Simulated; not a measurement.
# Molecular dynamics of Ba4Al4Si4H3

Input file:

```yaml
crystal:
  lattice:
    - [-2.167114, 3.753551, 5.262552]
    - [4.334228, 0.0, 5.262552]
    - [4.334228, 7.507102, 0.0]
  atoms:
    - { symbol: Ba, position: [0.000218, 0.000218, 0.999891] }
    - { symbol: Al, position: [0.0659573, 0.3992907, 0.133688] }
    - { symbol: Si, position: [0.4378202, 0.1044868, 0.1144233] }
    - { symbol: H, position: [0.9007883, 0.2341217, 0.2162725] }
    - { symbol: Ba, position: [0.000218, 0.000218, 0.499891] }
    - { symbol: Al, position: [0.0659573, 0.3992907, 0.633688] }
    - { symbol: Si, position: [0.4378202, 0.1044868, 0.6144232] }
    - { symbol: Ba, position: [0.500218, 0.500218, 0.249891] }
    - { symbol: Al, position: [0.5659573, 0.8992907, 0.383688] }
    - { symbol: Si, position: [0.9378202, 0.6044868, 0.3644233] }
    - { symbol: H, position: [0.4007883, 0.7341217, 0.4662725] }
    - { symbol: Ba, position: [0.500218, 0.500218, 0.749891] }
    - { symbol: Al, position: [0.5659573, 0.8992907, 0.883688] }
    - { symbol: Si, position: [0.9378202, 0.6044868, 0.8644232] }
    - { symbol: H, position: [0.4007883, 0.7341217, 0.9662725] }
basis:
  ecutwfc: 420.0
kpoints:
  mp_grid: { grid: [2, 2, 1] }
hamiltonian:
  xc: pbe
scf:
  occupations: { method: fermi_dirac, width: 0.05 }
  lower_state_search: "off"
md:
  timestep: 0.5
  n_steps: 400
  ensemble: nve
  temperature: 1400.0
  initial_velocities: maxwell_boltzmann
  seed: 896269
```

Run as:

```bash
$ dft run input.yaml --threads 1 --pin off --max-ram 3072MiB --backend cpu --events-out ev --progress --plain --runs-dir out
```

It starts from an unrelaxed structure (largest force component 0.34 eV/Å).

Output, in part (step lines):

```
md step     0: t =     0.00 fs  T =  1400.0 K  F+E_penalty+E_count = -28544.37175581 eV  E_kin = 2.533496 eV  conserved = -28541.83825983 eV  (8 SCF iters)
md step     1: t =     0.50 fs  T =  1395.5 K  F+E_penalty+E_count = -28544.36362379 eV  E_kin = 2.525273 eV  conserved = -28541.83835089 eV  (6 SCF iters)
md step     2: t =     1.00 fs  T =  1381.3 K  F+E_penalty+E_count = -28544.33813580 eV  E_kin = 2.499743 eV  conserved = -28541.83839306 eV  (6 SCF iters)
md step     3: t =     1.50 fs  T =  1357.6 K  F+E_penalty+E_count = -28544.29511563 eV  E_kin = 2.456750 eV  conserved = -28541.83836543 eV  (6 SCF iters)
md step     4: t =     2.00 fs  T =  1324.7 K  F+E_penalty+E_count = -28544.23548969 eV  E_kin = 2.397240 eV  conserved = -28541.83824947 eV  (7 SCF iters)
md step     5: t =     2.50 fs  T =  1284.0 K  F+E_penalty+E_count = -28544.16156482 eV  E_kin = 2.323531 eV  conserved = -28541.83803366 eV  (4 SCF iters)
md step     6: t =     3.00 fs  T =  1237.5 K  F+E_penalty+E_count = -28544.07718496 eV  E_kin = 2.239466 eV  conserved = -28541.83771911 eV  (3 SCF iters)
md step     7: t =     3.50 fs  T =  1188.2 K  F+E_penalty+E_count = -28543.98762448 eV  E_kin = 2.150288 eV  conserved = -28541.83733690 eV  (3 SCF iters)
[... lines left out ...]
md step   400: t =   200.00 fs  T =   944.2 K  F+E_penalty+E_count = -28543.54562205 eV  E_kin = 1.708592 eV  conserved = -28541.83703000 eV  (6 SCF iters)
```

The steps, from the saved trajectory:

```
time (fs)  T (K)  potential energy less start (eV)  conserved less start (meV/atom)
      0.0   1400                             0.000                             0.00
      6.5    997                             0.731                             0.11
     13.0   1022                             0.686                             0.07
     19.5    874                             0.952                             0.07
     26.0    690                             1.285                             0.08
     32.5    688                             1.290                             0.07
     39.0    920                             0.869                             0.01
     45.5    695                             1.277                             0.10
     52.0    649                             1.360                             0.09
     58.5    770                             1.141                             0.03
     65.0    407                             1.799                             0.12
     71.5    487                             1.654                             0.08
     78.0    462                             1.699                             0.10
     84.5    661                             1.338                             0.04
     91.0    472                             1.682                             0.10
     97.5    535                             1.565                             0.05
    104.0    458                             1.706                             0.09
    110.5    489                             1.649                             0.06
    117.0    418                             1.779                             0.10
    123.5    536                             1.565                             0.09
    130.0    619                             1.415                             0.09
    136.5    663                             1.335                             0.09
    143.0    773                             1.136                             0.08
    149.5    652                             1.355                             0.06
    156.0    816                             1.056                             0.02
    162.5    760                             1.159                             0.09
    169.0    698                             1.271                             0.09
    175.5    833                             1.028                             0.09
    182.0    935                             0.843                             0.07
    188.5    856                             0.985                             0.04
    195.0   1011                             0.704                             0.02
```

The run went to its last step. The conserved energy stayed within 0.14 meV per atom of its start (net change 0.082 meV per atom), so the integration is sound. The temperature averaged 0.50 of the 1400 K drawn at the start: a run that starts near a minimum puts about half its kinetic energy into the potential. A run of 0.2 ps of so small a system gives no equilibrium averages. Limits of this set-up: coarse k mesh, odd electron count without spin.

Mean squared displacements from the first frame to the last, about the centre of mass: Ba 0.01 Å², Al 0.02 Å², Si 0.11 Å², H 0.06 Å².

Last frame:

```xyz
15
Lattice="-2.1671 3.7536 5.2626 4.3342 0.0000 5.2626 4.3342 7.5071 0.0000" Properties=species:S:1:pos:R:3
Ba 4.346 7.563 0.012
Al 2.215 1.147 2.494
Si 0.024 2.447 2.763
H -0.119 5.073 5.751
Ba 2.100 3.745 -0.056
Al 4.289 5.101 2.587
Si 2.106 6.202 2.448
Ba 2.172 3.789 5.410
Al 4.385 4.845 7.783
Si 2.186 6.115 7.727
H 4.299 4.844 5.701
Ba 4.382 7.558 5.352
Al 6.509 8.710 7.705
Si 4.318 9.816 7.885
H 6.537 8.687 5.993
```

Time of the run: 9.5 min on 1 thread of Intel(R) Xeon(R) 6975P-C (Granite Rapids) (shared host), peak memory 0.74 GiB.
